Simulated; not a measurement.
# TaN: a Ta vacancy

What does a Ta vacancy do to the electrons of TaN (P-6m2 host)? The defect is relaxed in a supercell and its densities are compared with the perfect crystal's.

Computed with an electronic-structure code (DFT PBE, scalar-relativistic, plane waves, PAW, unless a step's input says otherwise).

### Step 1. Starting point

It takes space group P-6m2 (No. 187, hexagonal). Conventional cell: a = 2.938 Å, b = 2.938 Å, c = 2.883 Å, α = 90.00°, β = 90.00°, γ = 120.00°. Ta (site symmetry -6m2) has 6 N at 2.23 Å in its first shell of neighbours. Around N (site symmetry -6m2) lie 6 Ta at 2.23 Å.

Coordinates:

```xyz
54
Lattice="8.8140 0.0000 0.0000 -4.4070 7.6331 0.0000 0.0000 0.0000 8.6490" Properties=species:S:1:pos:R:3 pbc="T T T"
Ta    0.0000    1.6963    1.4415
Ta    0.0000    1.6963    4.3245
Ta    0.0000    1.6963    7.2075
Ta   -1.4690    4.2406    1.4415
Ta   -1.4690    4.2406    4.3245
Ta   -1.4690    4.2406    7.2075
Ta   -2.9380    6.7850    1.4415
Ta   -2.9380    6.7850    4.3245
Ta   -2.9380    6.7850    7.2075
Ta    2.9380    1.6963    1.4415
Ta    2.9380    1.6963    4.3245
Ta    2.9380    1.6963    7.2075
Ta    1.4690    4.2406    1.4415
Ta    1.4690    4.2406    4.3245
Ta    1.4690    4.2406    7.2075
Ta    0.0000    6.7850    1.4415
Ta    0.0000    6.7850    4.3245
Ta    0.0000    6.7850    7.2075
Ta    5.8760    1.6963    1.4415
Ta    5.8760    1.6963    4.3245
Ta    5.8760    1.6963    7.2075
Ta    4.4070    4.2406    1.4415
Ta    4.4070    4.2406    4.3245
Ta    4.4070    4.2406    7.2075
Ta    2.9380    6.7850    1.4415
Ta    2.9380    6.7850    4.3245
Ta    2.9380    6.7850    7.2075
N     0.0000    0.0000    0.0000
N     0.0000    0.0000    2.8830
N     0.0000    0.0000    5.7660
N    -1.4690    2.5444    0.0000
N    -1.4690    2.5444    2.8830
N    -1.4690    2.5444    5.7660
N    -2.9380    5.0888    0.0000
N    -2.9380    5.0888    2.8830
N    -2.9380    5.0888    5.7660
N     2.9380    0.0000    0.0000
N     2.9380    0.0000    2.8830
N     2.9380    0.0000    5.7660
N     1.4690    2.5444    0.0000
N     1.4690    2.5444    2.8830
N     1.4690    2.5444    5.7660
N     0.0000    5.0888    0.0000
N     0.0000    5.0888    2.8830
N     0.0000    5.0888    5.7660
N     5.8760    0.0000    0.0000
N     5.8760    0.0000    2.8830
N     5.8760    0.0000    5.7660
N     4.4070    2.5444    0.0000
N     4.4070    2.5444    2.8830
N     4.4070    2.5444    5.7660
N     2.9380    5.0888    0.0000
N     2.9380    5.0888    2.8830
N     2.9380    5.0888    5.7660
```

The runs take a perfect supercell of 54 atoms; the defect goes to fractional position (0.111, 0.222, 0.167).

### Step 2. The perfect supercell

File input.yaml:

```yaml
crystal:
  lattice:
    - [8.814, 0.0, 0.0]
    - [-4.407, 7.633148, 0.0]
    - [0.0, 0.0, 8.649]
  atoms:
    - { symbol: Ta, position: [0.111111, 0.222222, 0.166667] }
    - { symbol: Ta, position: [0.111111, 0.222222, 0.5] }
    - { symbol: Ta, position: [0.111111, 0.222222, 0.833333] }
    - { symbol: Ta, position: [0.111111, 0.555556, 0.166667] }
    - { symbol: Ta, position: [0.111111, 0.555556, 0.5] }
    - { symbol: Ta, position: [0.111111, 0.555556, 0.833333] }
    - { symbol: Ta, position: [0.111111, 0.888889, 0.166667] }
    - { symbol: Ta, position: [0.111111, 0.888889, 0.5] }
    - { symbol: Ta, position: [0.111111, 0.888889, 0.833333] }
    - { symbol: Ta, position: [0.444444, 0.222222, 0.166667] }
    - { symbol: Ta, position: [0.444444, 0.222222, 0.5] }
    - { symbol: Ta, position: [0.444444, 0.222222, 0.833333] }
    - { symbol: Ta, position: [0.444444, 0.555556, 0.166667] }
    - { symbol: Ta, position: [0.444444, 0.555556, 0.5] }
    - { symbol: Ta, position: [0.444444, 0.555556, 0.833333] }
    - { symbol: Ta, position: [0.444444, 0.888889, 0.166667] }
    - { symbol: Ta, position: [0.444444, 0.888889, 0.5] }
    - { symbol: Ta, position: [0.444444, 0.888889, 0.833333] }
    - { symbol: Ta, position: [0.777778, 0.222222, 0.166667] }
    - { symbol: Ta, position: [0.777778, 0.222222, 0.5] }
    - { symbol: Ta, position: [0.777778, 0.222222, 0.833333] }
    - { symbol: Ta, position: [0.777778, 0.555556, 0.166667] }
    - { symbol: Ta, position: [0.777778, 0.555556, 0.5] }
    - { symbol: Ta, position: [0.777778, 0.555556, 0.833333] }
    - { symbol: Ta, position: [0.777778, 0.888889, 0.166667] }
    - { symbol: Ta, position: [0.777778, 0.888889, 0.5] }
    - { symbol: Ta, position: [0.777778, 0.888889, 0.833333] }
    - { symbol: "N", position: [0.0, 0.0, 0.0] }
    - { symbol: "N", position: [0.0, 0.0, 0.333333] }
    - { symbol: "N", position: [0.0, 0.0, 0.666667] }
    - { symbol: "N", position: [0.0, 0.333333, 0.0] }
    - { symbol: "N", position: [0.0, 0.333333, 0.333333] }
    - { symbol: "N", position: [0.0, 0.333333, 0.666667] }
    - { symbol: "N", position: [0.0, 0.666667, 0.0] }
    - { symbol: "N", position: [0.0, 0.666667, 0.333333] }
    - { symbol: "N", position: [0.0, 0.666667, 0.666667] }
    - { symbol: "N", position: [0.333333, 0.0, 0.0] }
    - { symbol: "N", position: [0.333333, 0.0, 0.333333] }
    - { symbol: "N", position: [0.333333, 0.0, 0.666667] }
    - { symbol: "N", position: [0.333333, 0.333333, 0.0] }
    - { symbol: "N", position: [0.333333, 0.333333, 0.333333] }
    - { symbol: "N", position: [0.333333, 0.333333, 0.666667] }
    - { symbol: "N", position: [0.333333, 0.666667, 0.0] }
    - { symbol: "N", position: [0.333333, 0.666667, 0.333333] }
    - { symbol: "N", position: [0.333333, 0.666667, 0.666667] }
    - { symbol: "N", position: [0.666667, 0.0, 0.0] }
    - { symbol: "N", position: [0.666667, 0.0, 0.333333] }
    - { symbol: "N", position: [0.666667, 0.0, 0.666667] }
    - { symbol: "N", position: [0.666667, 0.333333, 0.0] }
    - { symbol: "N", position: [0.666667, 0.333333, 0.333333] }
    - { symbol: "N", position: [0.666667, 0.333333, 0.666667] }
    - { symbol: "N", position: [0.666667, 0.666667, 0.0] }
    - { symbol: "N", position: [0.666667, 0.666667, 0.333333] }
    - { symbol: "N", position: [0.666667, 0.666667, 0.666667] }
basis:
  ecutwfc: 420
  fft_grid_basis: typed
kpoints:
  mp_grid: { grid: [3, 3, 2] }
hamiltonian:
  xc: pbe
  pseudopotentials: { kind: paw }
scf:
  occupations: { method: gaussian, width: 0.05 }
output:
  forces: true
  stress: false
  eigenvalues: true
  bader: false
  write_density: true
  volumetric_format: npy
```

On the command line:

```
> dft run input.yaml --threads 8 --pin off --max-ram 16384MiB --backend cpu --events-out ev --progress --plain --runs-dir out
```

The program printed (excerpt; [...] marks lines left out):

```text
Warning: the atoms were moved onto the symmetric positions of the space group found under crystal.symmetry.tolerance 1.0e-5 (fractional; no operation is sought that the atoms, as they stand in a round, miss by more than twice it, and no atom is moved by as much as it), and the run uses [...]
Warning: RAYON_NUM_THREADS=8 ignored (pool sized by the plan → 8); use --threads N
[...]
Pseudopotentials: kind: paw
Pseudopotential: Ta, paw, valence charge 13, recommended cutoff 420 eV (normal), Ta.paw
Pseudopotential: N, paw, valence charge 5, recommended cutoff 420 eV (normal), N.paw
Functional definition: PBE
[...]
Crystal: 54 atoms, lattice volume = 581.892 Å³
Basis set: ecut = 420 eV, 11435 PW (Γ), exchange–correlation on 120×120×120 points (8 copies of the dense FFT grid, shifted against one another)
[...]
SCF iter   7: F=-278600.208777 eV  HF=-278600.208777 eV  |F-HF|=5.47e-9  |Δ(HF+E_count)|=   9.90e-8  Δρ=1.58e-6  dr2=1.33e-8  ethr=2.06e-11  ⟨swp⟩=10.8  Hψ=7017  notcnv=0
[...]
SCF converged after 7 iterations
Free energy (F): -278600.208777 eV
[...]
E sigma→0 (E₀):  -278600.206210 eV
Entropy (-TS):   -0.005134 eV (-0.095 meV/atom)
Fermi energy:    20.457756 eV
[...]
--- Forces (eV/Å), atoms counted from 1 ---
  atom   1  Ta     0.00000000     0.00000000     0.00000000
  atom   2  Ta    -0.00000000    -0.00000000     0.00000000
  atom   3  Ta     0.00000000    -0.00000000     0.00000000
  atom   4  Ta    -0.00000000    -0.00000000    -0.00000000
  atom   5  Ta    -0.00000000     0.00000000    -0.00000000
  atom   6  Ta    -0.00000000     0.00000000    -0.00000000
  atom   7  Ta    -0.00000000     0.00000000    -0.00000000
  atom   8  Ta    -0.00000000    -0.00000000     0.00000000
[...]
--- Band table (eV; the first three rows and the last of 6) ---
[...]
```

Run time: 17 s. Hardware: 8 threads of Arm Neoverse V1, shared host; peak memory 4.3 GiB.

### Step 3. Relaxing the defect cell

Atoms within 3.2 Å of the site are nudged at random by about 0.03 Å, and the nearest get small starting moments, so that symmetry and spin can break.

File input.yaml:

```yaml
crystal:
  lattice:
    - [8.814, 0.0, 0.0]
    - [-4.407, 7.633148, 0.0]
    - [0.0, 0.0, 8.649]
  atoms:
    - { symbol: Ta, position: [0.1097318281, 0.2245852059, 0.4958142864] }
    - { symbol: Ta, position: [0.116797612, 0.2176983324, 0.8299972212] }
    - { symbol: Ta, position: [0.1112260077, 0.5497617374, 0.1652903775] }
    - { symbol: Ta, position: [0.111111, 0.555556, 0.5] }
    - { symbol: Ta, position: [0.111111, 0.555556, 0.833333] }
    - { symbol: Ta, position: [0.1130068144, 0.8910420092, 0.1626908987] }
    - { symbol: Ta, position: [0.111111, 0.888889, 0.5] }
    - { symbol: Ta, position: [0.111111, 0.888889, 0.833333] }
    - { symbol: Ta, position: [0.4401717116, 0.2107681138, 0.1706953901] }
    - { symbol: Ta, position: [0.444444, 0.222222, 0.5] }
    - { symbol: Ta, position: [0.444444, 0.222222, 0.833333] }
    - { symbol: Ta, position: [0.4447858001, 0.5564151527, 0.1653206722] }
    - { symbol: Ta, position: [0.444444, 0.555556, 0.5] }
    - { symbol: Ta, position: [0.444444, 0.555556, 0.833333] }
    - { symbol: Ta, position: [0.444444, 0.888889, 0.166667] }
    - { symbol: Ta, position: [0.444444, 0.888889, 0.5] }
    - { symbol: Ta, position: [0.444444, 0.888889, 0.833333] }
    - { symbol: Ta, position: [0.7778455732, 0.2252232136, 0.1663361108] }
    - { symbol: Ta, position: [0.777778, 0.222222, 0.5] }
    - { symbol: Ta, position: [0.777778, 0.222222, 0.833333] }
    - { symbol: Ta, position: [0.777778, 0.555556, 0.166667] }
    - { symbol: Ta, position: [0.777778, 0.555556, 0.5] }
    - { symbol: Ta, position: [0.777778, 0.555556, 0.833333] }
    - { symbol: Ta, position: [0.780331357, 0.8855773178, 0.1664291309] }
    - { symbol: Ta, position: [0.777778, 0.888889, 0.5] }
    - { symbol: Ta, position: [0.777778, 0.888889, 0.833333] }
    - { symbol: "N", position: [-0.0013664707, -0.0019147026, -0.0004909069], spin: 0.5 }
    - { symbol: "N", position: [0.002724939, -0.0045915968, 0.3352766391], spin: 0.5 }
    - { symbol: "N", position: [0.0, 0.0, 0.666667] }
    - { symbol: "N", position: [0.0004990165, 0.3369435646, -0.0059178701], spin: 0.5 }
    - { symbol: "N", position: [-0.0041528342, 0.3326375863, 0.3389881452], spin: 0.5 }
    - { symbol: "N", position: [0.0, 0.333333, 0.666667] }
    - { symbol: "N", position: [0.0, 0.666667, 0.0] }
    - { symbol: "N", position: [0.0, 0.666667, 0.333333] }
    - { symbol: "N", position: [0.0, 0.666667, 0.666667] }
    - { symbol: "N", position: [0.333333, 0.0, 0.0] }
    - { symbol: "N", position: [0.333333, 0.0, 0.333333] }
    - { symbol: "N", position: [0.333333, 0.0, 0.666667] }
    - { symbol: "N", position: [0.3331176749, 0.3306379009, 0.000380084], spin: 0.5 }
    - { symbol: "N", position: [0.3340300625, 0.3322925091, 0.3335528796], spin: 0.5 }
    - { symbol: "N", position: [0.333333, 0.333333, 0.666667] }
    - { symbol: "N", position: [0.333333, 0.666667, 0.0] }
    - { symbol: "N", position: [0.333333, 0.666667, 0.333333] }
    - { symbol: "N", position: [0.333333, 0.666667, 0.666667] }
    - { symbol: "N", position: [0.666667, 0.0, 0.0] }
    - { symbol: "N", position: [0.666667, 0.0, 0.333333] }
    - { symbol: "N", position: [0.666667, 0.0, 0.666667] }
    - { symbol: "N", position: [0.666667, 0.333333, 0.0] }
    - { symbol: "N", position: [0.666667, 0.333333, 0.333333] }
    - { symbol: "N", position: [0.666667, 0.333333, 0.666667] }
    - { symbol: "N", position: [0.666667, 0.666667, 0.0] }
    - { symbol: "N", position: [0.666667, 0.666667, 0.333333] }
    - { symbol: "N", position: [0.666667, 0.666667, 0.666667] }
magnetization:
  spin_polarized: true
basis:
  ecutwfc: 420
  fft_grid_basis: typed
kpoints:
  mp_grid: { grid: [3, 3, 2] }
hamiltonian:
  xc: pbe
  pseudopotentials: { kind: paw }
scf:
  occupations: { method: gaussian, width: 0.05 }
output:
  forces: true
  stress: false
  eigenvalues: false
  bader: false
  write_density: false
  volumetric_format: npy
  populations: true
relax:
  adjacent_minimum: "off"
  max_steps: 30
  f_tol: 0.05
```

On the command line:

```
> dft run input.yaml --threads 8 --pin off --max-ram 16384MiB --backend cpu --events-out ev --progress --plain --runs-dir out
```

The program printed:

```text
settings of this run that can trade accuracy for cost: output.eigenvalues: false. Do not mix this run's numbers with those of runs without the same settings; the input reference describes each key
Warning: RAYON_NUM_THREADS=8 ignored (pool sized by the plan → 8); use --threads N
Engine: dft, aarch64-unknown-linux-gnu
Pseudopotentials: kind: paw
Pseudopotential: Ta, paw, valence charge 13, recommended cutoff 420 eV (normal), Ta.paw
Pseudopotential: N, paw, valence charge 5, recommended cutoff 420 eV (normal), N.paw
Functional definition: PBE
  parameter kappa = 0.804
  parameter beta = 0.06672455060314922
  exchange = pbe_x(kappa = kappa, mu = beta*pi^2/3)
  correlation = pbe_c(beta = beta)
Crystal: 53 atoms, lattice volume = 581.892 Å³
Basis set: ecut = 420 eV, 11435 PW (Γ), exchange–correlation on 120×120×120 points (8 copies of the dense FFT grid, shifted against one another)
Bands: 291, of which v1, the nominal top of the filled ones, is band 237 counted from 1 (236 counted from 0)
Symmetry: 1 space group operations
Space group: P1 (ITA 1), of the structure as read, at distance tolerance 8.3e-5 Å
Magnetic group: BNS 1.1 (UNI 1), of the structure as read, at distance tolerance 8.3e-5 Å
k-points: 10 of 18 (time reversal used)
Non-local potential: Ta, projectors of the file, l = 0: 3, l = 1: 2, l = 2: 2, l = 3: 1
Non-local potential: N, projectors of the file, l = 0: 2, l = 1: 2, l = 2: 1
PAW form: soft (Blöchl's): semilocal exchange-correlation on the pseudo side does not see the compensation charge
PAW one-centre angular grid: Ta, 590 points (default); XC on 64 Gauss nodes
PAW one-centre angular grid: N, 110 points (default); XC on 64 Gauss nodes
Initial density: superposition of atomic densities (chi_scale 0.1, normalization cell, long waves kept (reshape's long-wave potential 0.17 eV rms))
Starting moments: Σ|m| = 3 μB on 6 of 53 sites
Initial wavefunctions: pseudopotential atomic-orbital guess
Functional: x = pbe(κ = 0.804, μ = 0.2195149727645171), c = pbe(β = 0.06672455060314922)
SCF iter   1: F=—  HF=-268651.663476 eV  |F-HF|=—  |Δ(HF+E_count)|=         —  Δρ=3.21e-2 (↑3.21e-2 ↓2.71e-2)  dr2=4.09e1  dr2_m=4.41e-1  M=0.107 μB ∫|m|=1.116 μB  β_m=0.30  ethr=3.10e-3  ⟨swp⟩=6.5  Hψ=21643  notcnv=0  defer=288
Mixer restart at iter 1: flushing history
preconditioner: auto → Kerker (q_TF=auto, 2.636 Å⁻¹)  [metal: Δε(μ)=0.004 eV  Ē_g=9.745 eV  σ=0.050 eV  W_gap=0.05  n_scr=198 (ndim 8)  ℏωp=25.1 eV  f_vac=0.001  D(μ)=7.06/eV (n_scr^D=28)]
spin=Collinear: Kerker preconditioning applied to the charge; magnetization (m = ρ↑ − ρ↓) channel mixes plain (no charge-response kernel on spin).
SCF iter   2: F=—  HF=-268653.616059 eV  |F-HF|=—  |Δ(HF+E_count)|=    1.95e0  Δρ=2.22e-2 (↑2.22e-2 ↓2.05e-2)  dr2=1.99e1  dr2_m=2.70e-1  M=0.083 μB ∫|m|=0.845 μB  β_m=0.60  ethr=3.10e-3  ⟨swp⟩=1.8  Hψ=6724  notcnv=0  defer=618
SCF iter   3: F=—  HF=-268663.233488 eV  |F-HF|=—  |Δ(HF+E_count)|=    9.62e0  Δρ=7.17e-3 (↑5.80e-3 ↓7.17e-3)  dr2=1.45e0  dr2_m=1.90e-2  M=0.022 μB ∫|m|=0.258 μB  β_m=0.72  ethr=3.10e-3  ⟨swp⟩=3.0  Hψ=7047  notcnv=0  defer=938
SCF iter   4: F=—  HF=-268663.480982 eV  |F-HF|=—  |Δ(HF+E_count)|=   2.47e-1  Δρ=2.56e-3 (↑2.56e-3 ↓2.35e-3)  dr2=2.14e-1  dr2_m=4.12e-4  M=0.009 μB ∫|m|=0.073 μB  β_m=0.80  ethr=3.07e-4  ⟨swp⟩=3.0  Hψ=9097  notcnv=0  defer=952
SCF iter   5: F=—  HF=-268663.571144 eV  |F-HF|=—  |Δ(HF+E_count)|=         —  Δρ=1.16e-3 (↑1.16e-3 ↓1.15e-3)  dr2=1.02e-1  dr2_m=3.06e-5  M=0.014 μB ∫|m|=0.033 μB  β_m=0.80  ethr=4.52e-5  ⟨swp⟩=2.0  Hψ=8126  notcnv=0  defer=952
Mixer restart at iter 5: flushing history
SCF iter   6: F=—  HF=-268663.570672 eV  |F-HF|=—  |Δ(HF+E_count)|=   4.72e-4  Δρ=7.12e-4 (↑7.12e-4 ↓7.07e-4)  dr2=5.37e-2  dr2_m=9.46e-6  M=0.020 μB ∫|m|=0.027 μB  β_m=0.90  ethr=2.17e-5  ⟨swp⟩=2.2  Hψ=7168  notcnv=0  defer=952
[... 138 lines left out ...]
    - { symbol: N, position: [-0.006006792173080273, -0.012568996863814378, -0.004702886555496879] }
    - { symbol: N, position: [-0.005996123779456273, -0.012570557982984776, 0.3377121821416804] }
    - { symbol: N, position: [0.0015629613503525994, 0.0025642037266489872, 0.6665004587177805] }
    - { symbol: N, position: [-0.005980393942736889, 0.33894349998124634, -0.004709601016496277] }
    - { symbol: N, position: [-0.005994057299110428, 0.3389318868095513, 0.337701302760396] }
    - { symbol: N, position: [0.001569019620337675, 0.33137121686333426, 0.6664961512814334] }
    - { symbol: N, position: [0.0019740954130155752, 0.667179650836493, 0.0019403941412718193] }
    - { symbol: N, position: [0.001971303677873515, 0.6671692801169663, 0.33105390645843163] }
    - { symbol: N, position: [-0.00012325717482503107, 0.6661184375367581, 0.6664932243786613] }
    - { symbol: N, position: [0.3325628025982064, 0.00037259492834276883, 0.0015689444389094987] }
    - { symbol: N, position: [0.33255729392096195, 0.00037574621295160903, 0.33142307517044034] }
    - { symbol: N, position: [0.3334852185564014, -0.0005460176116426532, 0.6664995961397099] }
    - { symbol: N, position: [0.34550286374332473, 0.3389339343402427, -0.00471026026109956] }
    - { symbol: N, position: [0.34550282036656954, 0.33892998288264736, 0.3377016799170154] }
    - { symbol: N, position: [0.3303796930284002, 0.3313819136005716, 0.6664922403975031] }
    - { symbol: N, position: [0.33257465001709874, 0.6645726045224616, 0.0015553499329155525] }
    - { symbol: N, position: [0.3325646859448855, 0.6645569744668799, 0.3314298858529202] }
    - { symbol: N, position: [0.3334909880795215, 0.6664001076700298, 0.6664970585642774] }
    - { symbol: N, position: [0.6683800283238391, 0.00037663178877927344, 0.0015633828711876813] }
    - { symbol: N, position: [0.6683928572593083, 0.000377942732872739, 0.3314311772378269] }
    - { symbol: N, position: [0.6665456020593371, -0.0005442775757346924, 0.6664936321239671] }
    - { symbol: N, position: [0.6657665911534502, 0.33096165552110396, 0.001953925413146676] }
    - { symbol: N, position: [0.6657590911816201, 0.33096070459734434, 0.33104949727602423] }
    - { symbol: N, position: [0.6668166047242398, 0.33306235953868873, 0.6664979358352745] }
    - { symbol: N, position: [0.665768663429035, 0.6671751426037805, 0.0019409168368559949] }
    - { symbol: N, position: [0.6657759679695219, 0.6671773443902383, 0.3310574132918912] }
    - { symbol: N, position: [0.6668218098192085, 0.6661150544943113, 0.6664943735564879] }
--- Löwdin populations: 53 sites ---
  site symbol       q [e]    m [muB]
     0     Ta     12.1451    -0.0081
     1     Ta     12.1451    -0.0081
     2     Ta     12.1241     0.1023
     3     Ta     12.2210     0.0136
     4     Ta     12.2210     0.0136
     5     Ta     12.1241     0.1022
     6     Ta     12.2210     0.0136
     7     Ta     12.2210     0.0136
     8     Ta     12.1240     0.1022
     9     Ta     12.2210     0.0136
    10     Ta     12.2210     0.0136
    11     Ta     12.1241     0.1023
    12     Ta     12.2210     0.0136
    13     Ta     12.2210     0.0136
    14     Ta     12.2095    -0.0108
    15     Ta     12.2366     0.0073
    16     Ta     12.2366     0.0073
    17     Ta     12.1241     0.1022
    18     Ta     12.2210     0.0136
    19     Ta     12.2210     0.0136
    20     Ta     12.1954    -0.0134
    21     Ta     12.2416    -0.0016
    22     Ta     12.2416    -0.0016
    23     Ta     12.1241     0.1022
    24     Ta     12.2210     0.0136
    25     Ta     12.2210     0.0136
    26      N      5.7068    -0.0003
    27      N      5.7068    -0.0003
    28      N      5.6975     0.0007
    29      N      5.7068    -0.0003
    30      N      5.7068    -0.0003
    31      N      5.6975     0.0007
    32      N      5.6712     0.0012
    33      N      5.6712     0.0012
    34      N      5.6818     0.0001
    35      N      5.6952    -0.0027
    36      N      5.6952    -0.0027
    37      N      5.6944    -0.0005
    38      N      5.7068    -0.0003
    39      N      5.7068    -0.0003
    40      N      5.6975     0.0007
    41      N      5.6952    -0.0027
    42      N      5.6952    -0.0027
    43      N      5.6944    -0.0005
    44      N      5.6952    -0.0027
    45      N      5.6952    -0.0027
    46      N      5.6944    -0.0005
    47      N      5.6712     0.0012
    48      N      5.6712     0.0012
    49      N      5.6818     0.0001
    50      N      5.6712     0.0012
    51      N      5.6712     0.0012
    52      N      5.6818     0.0001
  spilling = 0.004846 (of n_electrons = 473.000000)
settings of this run that can trade accuracy for cost: output.eigenvalues: false. Do not mix this run's numbers with those of runs without the same settings; the input reference describes each key
```

Wall time 12 min (8 threads of Arm Neoverse V1, shared host); peak memory 6.8 GiB.

| step | energy from step 1 (eV) | largest force component (eV/Å) |
| --- | --- | --- |
| 1 | 0.000 | 3.395 |
| 2 | -0.853 | 1.842 |
| 3 | -1.211 | 0.051 |
| 4 | -1.211 | 0.050 |
| 5 | -1.213 | 0.007 |

[end of part 1 of 3]
